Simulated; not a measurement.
**ZrPbO3: one atom moved over a plane**

This session takes ZrPbO3 and sets out to map the energy of atom 3 (O) over a plane.

Program: an electronic-structure code. Level of theory: DFT LDA, scalar-relativistic, plane waves, PAW. These are calculated values, not measurements.

### 1 The system as given

The structure is cubic, space group Pm-3m (No. 221). Conventional cell: a = 4.209 Å, b = 4.209 Å, c = 4.209 Å, α = 90.00°, β = 90.00°, γ = 90.00°. Zr (site symmetry m-3m) has 6 O at 2.10 Å as nearest neighbours. Pb (site symmetry m-3m) is surrounded by 12 O at 2.98 Å. Around O (site symmetry 4/mmm) lie 2 Zr at 2.10 Å and 4 Pb at 2.98 Å.

Coordinates:

```cif
data_structure
_symmetry_space_group_name_H-M 'Pm-3m'
_symmetry_Int_Tables_number 221
_cell_length_a 4.2089
_cell_length_b 4.2089
_cell_length_c 4.2089
_cell_angle_alpha 90.000
_cell_angle_beta 90.000
_cell_angle_gamma 90.000
_cell_volume 74.56
loop_
_atom_site_label
_atom_site_type_symbol
_atom_site_symmetry_multiplicity
_atom_site_Wyckoff_symbol
_atom_site_fract_x
_atom_site_fract_y
_atom_site_fract_z
_atom_site_occupancy
Zr1 Zr 1 a 0.00000 0.00000 0.00000 1
Pb1 Pb 1 b 0.50000 0.50000 0.50000 1
O1 O 3 d 0.50000 0.00000 0.00000 1
```

Source of the structure: the Materials Project (structure only).

### 2 Quick check of gap, pressure and forces

The input, input.yaml:

```yaml
crystal:
  lattice:
    - [4.208933, 0.0, 0.0]
    - [0.0, 4.208933, 0.0]
    - [0.0, 0.0, 4.208933]
  atoms:
    - { symbol: Zr, position: [0.0, 0.0, 0.0] }
    - { symbol: Pb, position: [0.5, 0.5, 0.5] }
    - { symbol: O, position: [0.5, 0.0, 0.0] }
    - { symbol: O, position: [0.0, 0.0, 0.5] }
    - { symbol: O, position: [0.0, 0.5, 0.0] }
basis:
  ecutwfc: 420
kpoints:
  mp_grid: { grid: [4, 4, 4] }
hamiltonian:
  xc: lda
scf:
  occupations: { method: gaussian, width: 0.1 }
output:
  forces: true
  stress: true
  eigenvalues: true
```

Run with:

```
$ dft run input.yaml --threads 1 --pin off --max-ram 2560MiB --backend cpu --events-out ev --progress --plain --runs-dir out
```

The log of the run:

```text
[... 36 lines left out ...]
SCF 1 converged in 6 iterations: F = -17350.224764 eV  dr2 = 3.15e-8
SCF converged after 6 iterations
Free energy (F): -17350.224764 eV
Harris-Foulkes:  -17350.224764 eV  (|F-HF|=1.73e-8)
Internal energy: -17350.224764 eV  (E = F + TS)
E sigma→0 (E₀):  -17350.224764 eV
Fermi energy:    9.800523 eV
--- Per-component energies (eV) ---
  E_band       = -159.850543
  E_kinetic    = 1138.341463
  E_local      = -2571.851099  (includes V_loc(G=0)·N_el)
  E_nonlocal   = 582.970353
  E_hartree    = 908.004698
  E_xc         = -597.554021
  E_vxc        = -604.155019  (∫ρ·V_xc dr)
  E_paw        = -13387.091046  (= ΣΔE_a)
  E_vpaw       = -521.172408  (= ΣTr[D̂ρ^β])
  E_aug_tail   = 0.007529  (compensation charges beyond the density's cutoff)
  E_ewald      = -3423.636094
  E_core_change = 0.583452  (= ΣΔE_core)
  E_smearing   = -0.000000  (= −TS)
  E_closure    = -0.000000  (closes the sum)
  Σ components = -17350.224764   (vs F -17350.224764, Δ=0.00e0)
--- Forces (eV/Å), atoms counted from 1 ---
  atom   1  Zr     0.00000000    -0.00000000     0.00000000
  atom   2  Pb    -0.00000000    -0.00000000     0.00000000
  atom   3  O     -0.00000000    -0.00000000     0.00000000
  atom   4  O      0.00000000     0.00000000     0.00000000
  atom   5  O      0.00000000     0.00000000     0.00000000
  max |Σ_I F_I| component: 1.02e-29 eV/Å
--- Stress (GPa, compression-positive) ---
      -11.169445       0.000000      -0.000000
        0.000000     -11.169445      -0.000000
        0.000000       0.000000     -11.169445
  P = ⅓ Tr σ = -11.1694 GPa (-111.694 kbar)
--- Band table (eV; the first three rows and the last of 10) ---
  k-point 0: bands = ["-38.2539", "-16.4526", "-16.4526", "-16.4526", "-7.6611", "-7.3626", "-7.3626", "-7.0022", "-7.0022", "-7.0022", "-6.7166", "-6.7166", "2.3156", "6.2348", "6.2348", "6.2348", "7.7598", "7.7598", "7.7598", "8.2565", "8.2565", "8.2565", "12.2296", "12.2296", "12.2296", "14.7540"]
  k-point 1: bands = ["-38.2525", "-16.5691", "-16.4497", "-16.4497", "-7.4872", "-7.2697", "-7.1760", "-7.0104", "-7.0104", "-7.0013", "-6.8128", "-6.5301", "1.9396", "6.0374", "6.2877", "6.2877", "7.4119", "7.4119", "7.6370", "7.6752", "8.2105", "8.2105", "12.2527", "12.6417", "13.1329", "13.1329"]
  k-point 2: bands = ["-38.2511", "-16.6798", "-16.4468", "-16.4468", "-7.3766", "-7.0706", "-7.0446", "-7.0413", "-7.0187", "-7.0187", "-7.0005", "-6.1541", "1.6307", "4.9445", "6.2896", "6.2896", "7.1702", "7.1702", "7.5208", "8.2321", "8.2321", "8.5609", "10.8806", "12.2762", "13.5073", "13.5073"]
  k-point 9: bands = ["-38.2456", "-16.6645", "-16.6645", "-16.6645", "-7.1722", "-7.1722", "-7.1722", "-6.9749", "-6.9749", "-5.9623", "-5.9623", "-5.9623", "2.5557", "4.3331", "4.3331", "4.3331", "4.9592", "4.9592", "5.1789", "8.6989", "8.6989", "8.6989", "14.0322", "14.0322", "14.0322", "15.5534"]
```

Wall time 2.8 s (1 thread of Intel Xeon at 2.50GHz (Skylake/Cascade Lake), shared host); peak memory 0.35 GiB.

No relaxation comes first: the listed cell is the starting point.

### 3 Zero of the scan

input.yaml, as its differences from that of step 2:

```diff
@@ -18,3 +18,3 @@
 scf:
-  occupations: { method: gaussian, width: 0.1 }
+  occupations: { method: gaussian, width: 0.05 }
 output:
```

Run with:

```
$ dft run input.yaml --threads 1 --pin off --max-ram 2560MiB --backend cpu --events-out ev --progress --plain --runs-dir out
```

The log of the run:

```text
Warning: RAYON_NUM_THREADS=1 ignored (pool sized by the plan → 1); use --threads N
Engine: dft, x86_64-unknown-linux-gnu
Pseudopotentials: kind: paw
Pseudopotential: Zr, paw, valence charge 12, recommended cutoff 420 eV (normal), Zr.paw
Pseudopotential: Pb, paw, valence charge 14, recommended cutoff 420 eV (normal), Pb.paw
Pseudopotential: O, paw, valence charge 6, recommended cutoff 420 eV (normal), O.paw
Functional definition: SPW92
  exchange = slater_x
  correlation = pw_c
Crystal: 5 atoms, lattice volume = 74.562 Å³
Basis set: ecut = 420 eV, 1419 PW (Γ)
Bands: 27, of which v1, the nominal top of the filled ones, is band 22 counted from 1 (21 counted from 0)
Symmetry: 48 space group operations
Space group: Pm-3m (ITA 221), of the structure as read, at distance tolerance 4.2e-5 Å
k-points: 10 of 64
Non-local potential: Zr, projectors of the file, l = 0: 3, l = 1: 2, l = 2: 2, l = 3: 2
Non-local potential: Pb, projectors of the file, l = 0: 2, l = 1: 2, l = 2: 2, l = 3: 2
Non-local potential: O, projectors of the file, l = 0: 2, l = 1: 2, l = 2: 1
PAW form: soft (Blöchl's): semilocal exchange-correlation on the pseudo side does not see the compensation charge
PAW frozen core: Zr, regenerated for the run's functional, and the local potential with it (the file was generated under x = pbe(κ = 0.804, μ = 0.2195149727645171), c = pbe(β = 0.06672455060314922))
PAW frozen core: Pb, regenerated for the run's functional, and the local potential with it (the file was generated under x = pbe(κ = 0.804, μ = 0.2195149727645171), c = pbe(β = 0.06672455060314922))
PAW frozen core: O, regenerated for the run's functional, and the local potential with it (the file was generated under x = pbe(κ = 0.804, μ = 0.2195149727645171), c = pbe(β = 0.06672455060314922))
PAW one-centre angular grid: Zr, 590 points (default); XC on 64 Gauss nodes
PAW one-centre angular grid: Pb, 590 points (default); XC on 64 Gauss nodes
PAW one-centre angular grid: O, 110 points (default); XC on 64 Gauss nodes
Initial density: superposition of atomic densities (neutral atoms: chi_scale 0, normalization atom), corrected by the library's trained network
Initial wavefunctions: pseudopotential atomic-orbital guess
Functional: x = slater, c = lda
SCF iter   1: F=—  HF=-17350.274385 eV  |F-HF|=—  |Δ(HF+E_count)|=         —  Δρ=1.75e-2  dr2=2.20e-1  ethr=1.77e-3  ⟨swp⟩=6.2  Hψ=1227  notcnv=0
preconditioner: auto → Resta (q_TF=auto, 2.499 Å⁻¹)  ε∞=4.3  [insulator: Δε(μ)=1.925 eV  Ē_g=15.307 eV  σ=0.050 eV  W_gap=1.00  n_scr=18 (ndim 8)  ℏωp=27.9 eV  f_vac=0.000  D(μ)=0.00/eV (n_scr^D=0)  ε∞_Penn≈4.3]
SCF iter   2: F=—  HF=-17350.229460 eV  |F-HF|=—  |Δ(HF+E_count)|=   4.49e-2  Δρ=4.87e-3  dr2=1.95e-2  ethr=5.00e-4  ⟨swp⟩=2.1  Hψ=405  notcnv=0  defer=9
SCF iter   3: F=—  HF=-17350.225046 eV  |F-HF|=—  |Δ(HF+E_count)|=   4.41e-3  Δρ=1.31e-3  dr2=9.00e-4  ethr=4.43e-5  ⟨swp⟩=2.0  Hψ=340  notcnv=0
automatic band count: iteration 3 solves 26 bands in place of 27: the levels show a gap, and the empty bands left out lie too high to hold charge; the band table lists the bands solved (type scf.n_extra_bands for more)
SCF iter   4: F=—  HF=-17350.224766 eV  |F-HF|=—  |Δ(HF+E_count)|=   2.80e-4  Δρ=1.03e-4  dr2=7.20e-6  ethr=2.05e-6  ⟨swp⟩=2.1  Hψ=339  notcnv=0
SCF iter   5: F=—  HF=-17350.224764 eV  |F-HF|=—  |Δ(HF+E_count)|=   1.86e-6  Δρ=2.15e-5  dr2=5.43e-7  ethr=1.64e-8  ⟨swp⟩=2.4  Hψ=479  notcnv=0
SCF iter   6: F=-17350.224764 eV  HF=-17350.224764 eV  |F-HF|=1.61e-8  |Δ(HF+E_count)|=   1.49e-7  Δρ=6.54e-6  dr2=3.00e-8  ethr=2.27e-10  ⟨swp⟩=6.2  Hψ=1175  notcnv=0
SCF 1 converged in 6 iterations: F = -17350.224764 eV  dr2 = 3.00e-8
SCF converged after 6 iterations
Free energy (F): -17350.224764 eV
Harris-Foulkes:  -17350.224764 eV  (|F-HF|=1.61e-8)
Internal energy: -17350.224764 eV  (E = F + TS)
E sigma→0 (E₀):  -17350.224764 eV
Fermi energy:    9.800014 eV
--- Per-component energies (eV) ---
  E_band       = -159.850575
  E_kinetic    = 1138.341513
  E_local      = -2571.851287  (includes V_loc(G=0)·N_el)
  E_nonlocal   = 582.970394
  E_hartree    = 908.004824
  E_xc         = -597.554023
  E_vxc        = -604.155022  (∫ρ·V_xc dr)
  E_paw        = -13387.091071  (= ΣΔE_a)
  E_vpaw       = -521.172427  (= ΣTr[D̂ρ^β])
  E_aug_tail   = 0.007529  (compensation charges beyond the density's cutoff)
  E_ewald      = -3423.636094
  E_core_change = 0.583452  (= ΣΔE_core)
  E_smearing   = -0.000000  (= −TS)
  E_closure    = -0.000000  (closes the sum)
  Σ components = -17350.224764   (vs F -17350.224764, Δ=0.00e0)
--- Forces (eV/Å), atoms counted from 1 ---
  atom   1  Zr    -0.00000000     0.00000000     0.00000000
  atom   2  Pb     0.00000000     0.00000000    -0.00000000
  atom   3  O      0.00000000    -0.00000000     0.00000000
  atom   4  O      0.00000000    -0.00000000     0.00000000
  atom   5  O      0.00000000     0.00000000    -0.00000000
  max |Σ_I F_I| component: 6.92e-29 eV/Å
--- Stress (GPa, compression-positive) ---
      -11.169455      -0.000000       0.000000
       -0.000000     -11.169455       0.000000
        0.000000       0.000000     -11.169455
  P = ⅓ Tr σ = -11.1695 GPa (-111.695 kbar)
--- Band table (eV; the first three rows and the last of 10) ---
  k-point 0: bands = ["-38.2539", "-16.4526", "-16.4526", "-16.4526", "-7.6611", "-7.3626", "-7.3626", "-7.0022", "-7.0022", "-7.0022", "-6.7166", "-6.7166", "2.3156", "6.2348", "6.2348", "6.2348", "7.7598", "7.7598", "7.7598", "8.2565", "8.2565", "8.2565", "12.2296", "12.2296", "12.2296", "14.7540"]
  k-point 1: bands = ["-38.2525", "-16.5691", "-16.4497", "-16.4497", "-7.4872", "-7.2697", "-7.1760", "-7.0104", "-7.0104", "-7.0013", "-6.8128", "-6.5301", "1.9396", "6.0374", "6.2877", "6.2877", "7.4119", "7.4119", "7.6370", "7.6752", "8.2105", "8.2105", "12.2527", "12.6417", "13.1329", "13.1329"]
  k-point 2: bands = ["-38.2511", "-16.6798", "-16.4468", "-16.4468", "-7.3766", "-7.0706", "-7.0446", "-7.0413", "-7.0187", "-7.0187", "-7.0005", "-6.1541", "1.6307", "4.9445", "6.2896", "6.2896", "7.1702", "7.1702", "7.5208", "8.2321", "8.2321", "8.5609", "10.8806", "12.2762", "13.5073", "13.5073"]
  k-point 9: bands = ["-38.2456", "-16.6645", "-16.6645", "-16.6645", "-7.1722", "-7.1722", "-7.1722", "-6.9749", "-6.9749", "-5.9623", "-5.9623", "-5.9623", "2.5557", "4.3331", "4.3331", "4.3331", "4.9592", "4.9592", "5.1789", "8.6989", "8.6989", "8.6989", "14.0322", "14.0322", "14.0322", "15.5534"]
```

Run time: 3.3 s. Hardware: 1 thread of Intel Xeon at 2.50GHz (Skylake/Cascade Lake), shared host; peak memory 0.35 GiB.

Reference values: F = -17350.2248 eV; pressure -11.17 GPa; largest force 0.000 eV/Å; gap on the mesh 2.16 eV.

### 4 Setting up one atom moved over a plane

Atom 3 (O) is moved by p along (0.000, 1.000, 0.000) and q along (0.000, 0.000, 1.000) (Å), all else fixed; its images in the other cells move with it. Points alike by symmetry are run once.

### 5 Point p = -0.300, q = -0.300

input.yaml, as its differences from that of step 3:

```diff
@@ -8,3 +8,3 @@
     - { symbol: Pb, position: [0.5, 0.5, 0.5] }
-    - { symbol: O, position: [0.5, 0.0, 0.0] }
+    - { symbol: O, position: [0.5, -0.0712769721, -0.0712769721] }
     - { symbol: O, position: [0.0, 0.0, 0.5] }
```

Run with:

```
$ dft run input.yaml --threads 1 --pin off --max-ram 2560MiB --backend cpu --events-out ev --progress --plain --runs-dir out
```

The log of the run:

```text
Warning: RAYON_NUM_THREADS=1 ignored (pool sized by the plan → 1); use --threads N
Engine: dft, x86_64-unknown-linux-gnu
Pseudopotentials: kind: paw
Pseudopotential: Zr, paw, valence charge 12, recommended cutoff 420 eV (normal), Zr.paw
Pseudopotential: Pb, paw, valence charge 14, recommended cutoff 420 eV (normal), Pb.paw
Pseudopotential: O, paw, valence charge 6, recommended cutoff 420 eV (normal), O.paw
Functional definition: SPW92
  exchange = slater_x
  correlation = pw_c
Crystal: 5 atoms, lattice volume = 74.562 Å³
Basis set: ecut = 420 eV, 1419 PW (Γ)
Bands: 27, of which v1, the nominal top of the filled ones, is band 22 counted from 1 (21 counted from 0)
Symmetry: 4 space group operations
Space group: Amm2 (ITA 38), of the structure as read, at distance tolerance 4.2e-5 Å
k-points: 21 of 64 (time reversal used)
Non-local potential: Zr, projectors of the file, l = 0: 3, l = 1: 2, l = 2: 2, l = 3: 2
Non-local potential: Pb, projectors of the file, l = 0: 2, l = 1: 2, l = 2: 2, l = 3: 2
Non-local potential: O, projectors of the file, l = 0: 2, l = 1: 2, l = 2: 1
PAW form: soft (Blöchl's): semilocal exchange-correlation on the pseudo side does not see the compensation charge
PAW frozen core: Zr, regenerated for the run's functional, and the local potential with it (the file was generated under x = pbe(κ = 0.804, μ = 0.2195149727645171), c = pbe(β = 0.06672455060314922))
PAW frozen core: Pb, regenerated for the run's functional, and the local potential with it (the file was generated under x = pbe(κ = 0.804, μ = 0.2195149727645171), c = pbe(β = 0.06672455060314922))
PAW frozen core: O, regenerated for the run's functional, and the local potential with it (the file was generated under x = pbe(κ = 0.804, μ = 0.2195149727645171), c = pbe(β = 0.06672455060314922))
PAW one-centre angular grid: Zr, 590 points (default); XC on 64 Gauss nodes
PAW one-centre angular grid: Pb, 590 points (default); XC on 64 Gauss nodes
PAW one-centre angular grid: O, 110 points (default); XC on 64 Gauss nodes
Initial density: superposition of atomic densities (neutral atoms: chi_scale 0, normalization atom), corrected by the library's trained network
Initial wavefunctions: pseudopotential atomic-orbital guess
Functional: x = slater, c = lda
SCF iter   1: F=—  HF=-17350.159765 eV  |F-HF|=—  |Δ(HF+E_count)|=         —  Δρ=1.82e-2  dr2=2.42e-1  ethr=1.77e-3  ⟨swp⟩=6.4  Hψ=2692  notcnv=0
preconditioner: auto → Resta (q_TF=auto, 2.499 Å⁻¹)  ε∞=4.3  [insulator: Δε(μ)=1.941 eV  Ē_g=15.273 eV  σ=0.050 eV  W_gap=1.00  n_scr=18 (ndim 8)  ℏωp=27.9 eV  f_vac=0.000  D(μ)=0.00/eV (n_scr^D=0)  ε∞_Penn≈4.3]
SCF iter   2: F=—  HF=-17350.111524 eV  |F-HF|=—  |Δ(HF+E_count)|=   4.82e-2  Δρ=5.01e-3  dr2=2.10e-2  ethr=5.51e-4  ⟨swp⟩=2.0  Hψ=828  notcnv=0  defer=19
SCF iter   3: F=—  HF=-17350.106578 eV  |F-HF|=—  |Δ(HF+E_count)|=   4.95e-3  Δρ=1.36e-3  dr2=1.11e-3  ethr=4.77e-5  ⟨swp⟩=2.0  Hψ=694  notcnv=0
automatic band count: iteration 3 solves 26 bands in place of 27: the levels show a gap, and the empty bands left out lie too high to hold charge; the band table lists the bands solved (type scf.n_extra_bands for more)
SCF iter   4: F=—  HF=-17350.106244 eV  |F-HF|=—  |Δ(HF+E_count)|=   3.34e-4  Δρ=1.57e-4  dr2=1.30e-5  ethr=2.52e-6  ⟨swp⟩=2.0  Hψ=710  notcnv=0
SCF iter   5: F=—  HF=-17350.106237 eV  |F-HF|=—  |Δ(HF+E_count)|=   7.02e-6  Δρ=2.78e-5  dr2=8.55e-7  ethr=2.96e-8  ⟨swp⟩=2.0  Hψ=983  notcnv=0
SCF iter   6: F=-17350.106237 eV  HF=-17350.106237 eV  |F-HF|=3.93e-8  |Δ(HF+E_count)|=   1.74e-7  Δρ=9.80e-6  dr2=5.75e-8  ethr=2.27e-10  ⟨swp⟩=6.9  Hψ=2538  notcnv=0
SCF 1 converged in 6 iterations: F = -17350.106237 eV  dr2 = 5.75e-8
SCF converged after 6 iterations
Free energy (F): -17350.106237 eV
Harris-Foulkes:  -17350.106237 eV  (|F-HF|=3.93e-8)
Internal energy: -17350.106237 eV  (E = F + TS)
E sigma→0 (E₀):  -17350.106237 eV
Fermi energy:    9.895985 eV
--- Per-component energies (eV) ---
  E_band       = -159.082503
  E_kinetic    = 1137.774360
  E_local      = -2576.627353  (includes V_loc(G=0)·N_el)
  E_nonlocal   = 583.133597
  E_hartree    = 911.012312
  E_xc         = -597.386948
  E_vxc        = -603.947357  (∫ρ·V_xc dr)
  E_paw        = -13387.217044  (= ΣΔE_a)
  E_vpaw       = -521.449835  (= ΣTr[D̂ρ^β])
  E_aug_tail   = 0.007497  (compensation charges beyond the density's cutoff)
  E_ewald      = -3421.386109
  E_core_change = 0.583452  (= ΣΔE_core)
  E_smearing   = -0.000000  (= −TS)
  E_closure    = -0.000000  (closes the sum)
  Σ components = -17350.106237   (vs F -17350.106237, Δ=0.00e0)
--- Forces (eV/Å), atoms counted from 1 ---
  atom   1  Zr     0.00000000    -0.25231633    -0.25231633
  atom   2  Pb     0.00000000     0.53294761     0.53294761
  atom   3  O      0.00000000     0.52609910     0.52609910
  atom   4  O      0.00000000     0.08247262    -0.88920375
  atom   5  O      0.00000000    -0.88920375     0.08247262
  max |Σ_I F_I| component: 7.48e-7 eV/Å
--- Stress (GPa, compression-positive) ---
      -13.117203      -0.000000       0.000000
       -0.000000     -11.514305      -1.271344
       -0.000000      -1.271344     -11.514305
  P = ⅓ Tr σ = -12.0486 GPa (-120.486 kbar)
--- Band table (eV; the first three rows and the last of 21) ---
  k-point 0: bands = ["-38.3922", "-16.5736", "-16.5723", "-16.5555", "-7.7332", "-7.3022", "-7.2894", "-6.8710", "-6.8617", "-6.8373", "-6.6167", "-6.5189", "2.4360", "6.0146", "6.0224", "6.3323", "7.6821", "7.7237", "7.7728", "7.8038", "8.2120", "8.3049", "12.1694", "12.1980", "13.0742", "14.3325"]
  k-point 1: bands = ["-38.3908", "-16.6864", "-16.5701", "-16.5527", "-7.5787", "-7.2207", "-7.0674", "-6.8755", "-6.8664", "-6.8404", "-6.6170", "-6.4351", "2.0264", "5.9733", "5.9922", "6.2084", "7.2563", "7.2882", "7.6342", "7.7615", "8.0824", "8.2021", "12.4946", "12.6337", "13.1801", "13.5267"]
  k-point 2: bands = ["-38.3894", "-16.7944", "-16.5673", "-16.5498", "-7.4927", "-7.0959", "-6.9325", "-6.8992", "-6.8811", "-6.8424", "-6.6663", "-6.1168", "1.6943", "4.9111", "5.9107", "6.1527", "7.1048", "7.1303", "7.5165", "8.1457", "8.1685", "8.6191", "10.9994", "12.6140", "13.6973", "13.7102"]
  k-point 20: bands = ["-38.3841", "-16.7791", "-16.7766", "-16.7317", "-7.1930", "-7.0615", "-7.0337", "-6.8386", "-6.8127", "-6.0408", "-5.9337", "-5.9268", "2.5151", "4.3422", "4.3548", "4.6575", "4.9403", "5.0777", "5.4205", "8.6586", "8.7286", "8.7983", "14.0904", "14.0911", "14.4171", "14.8016"]
```

Wall time 6.4 s (1 thread of Intel Xeon at 2.50GHz (Skylake/Cascade Lake), shared host); peak memory 0.34 GiB.

### 6 Point p = -0.300, q = 0.000

input.yaml, as its differences from that of step 5:

```diff
@@ -8,3 +8,3 @@
     - { symbol: Pb, position: [0.5, 0.5, 0.5] }
-    - { symbol: O, position: [0.5, -0.0712769721, -0.0712769721] }
+    - { symbol: O, position: [0.5, -0.0712769721, 0.0] }
     - { symbol: O, position: [0.0, 0.0, 0.5] }
```

Run with:

```
$ dft run input.yaml --threads 1 --pin off --max-ram 2560MiB --backend cpu --events-out ev --progress --plain --runs-dir out
```

The log of the run:

```text
[... 36 lines left out ...]
SCF 1 converged in 6 iterations: F = -17350.171762 eV  dr2 = 4.89e-8
SCF converged after 6 iterations
Free energy (F): -17350.171762 eV
Harris-Foulkes:  -17350.171762 eV  (|F-HF|=3.18e-8)
Internal energy: -17350.171762 eV  (E = F + TS)
E sigma→0 (E₀):  -17350.171762 eV
Fermi energy:    9.818663 eV
--- Per-component energies (eV) ---
  E_band       = -159.450129
  E_kinetic    = 1137.960704
  E_local      = -2573.497005  (includes V_loc(G=0)·N_el)
  E_nonlocal   = 583.047785
  E_hartree    = 909.167345
  E_xc         = -597.458459
  E_vxc        = -604.034682  (∫ρ·V_xc dr)
  E_paw        = -13387.125207  (= ΣΔE_a)
  E_vpaw       = -521.270064  (= ΣTr[D̂ρ^β])
  E_aug_tail   = 0.007508  (compensation charges beyond the density's cutoff)
  E_ewald      = -3422.857884
  E_core_change = 0.583452  (= ΣΔE_core)
  E_smearing   = -0.000000  (= −TS)
  E_closure    = -0.000000  (closes the sum)
  Σ components = -17350.171762   (vs F -17350.171762, Δ=0.00e0)
--- Forces (eV/Å), atoms counted from 1 ---
  atom   1  Zr     0.00000000    -0.17312922     0.00000000
  atom   2  Pb     0.00000000     0.57951012     0.00000000
  atom   3  O      0.00000000     0.45556353     0.00000000
  atom   4  O      0.00000000     0.08170087     0.00000000
  atom   5  O      0.00000000    -0.94364073     0.00000000
  max |Σ_I F_I| component: 4.57e-6 eV/Å
--- Stress (GPa, compression-positive) ---
      -12.424824       0.000000       0.000000
        0.000000     -10.845818       0.000000
        0.000000       0.000000     -11.953708
  P = ⅓ Tr σ = -11.7414 GPa (-117.414 kbar)
--- Band table (eV; the first three rows and the last of 27) ---
  k-point 0: bands = ["-38.3246", "-16.5203", "-16.5082", "-16.5038", "-7.6898", "-7.3617", "-7.2876", "-6.9351", "-6.9277", "-6.9223", "-6.6685", "-6.6280", "2.3780", "6.1283", "6.1847", "6.2318", "7.6750", "7.7250", "7.7810", "8.0068", "8.2121", "8.2938", "12.1905", "12.2217", "12.7385", "14.5457"]
  k-point 1: bands = ["-38.3232", "-16.6358", "-16.5054", "-16.5010", "-7.5340", "-7.2134", "-7.1291", "-6.9341", "-6.9307", "-6.9307", "-6.7042", "-6.5118", "1.9688", "6.0024", "6.2071", "6.2583", "7.2312", "7.2719", "7.6954", "7.7295", "8.0507", "8.2324", "12.6889", "12.7379", "13.1107", "13.1995"]
  k-point 2: bands = ["-38.3218", "-16.7455", "-16.5025", "-16.4981", "-7.4478", "-7.0644", "-6.9982", "-6.9783", "-6.9391", "-6.9332", "-6.7779", "-6.1713", "1.6357", "4.9107", "6.2165", "6.2623", "6.9436", "7.0665", "7.5851", "8.1107", "8.1947", "8.6097", "11.0205", "12.7749", "13.5073", "13.6199"]
  k-point 26: bands = ["-38.3163", "-16.7308", "-16.7142", "-16.6972", "-7.1641", "-7.1202", "-7.0990", "-6.9083", "-6.8906", "-6.0250", "-5.9768", "-5.9148", "2.5288", "4.3467", "4.3862", "4.4691", "4.9288", "5.1029", "5.2370", "8.6757", "8.7154", "8.7626", "14.0627", "14.0941", "14.1837", "15.0771"]
```

Wall time 8.9 s (1 thread of Intel Xeon at 2.50GHz (Skylake/Cascade Lake), shared host); peak memory 0.35 GiB.

(Continued in part 2 of 2.)
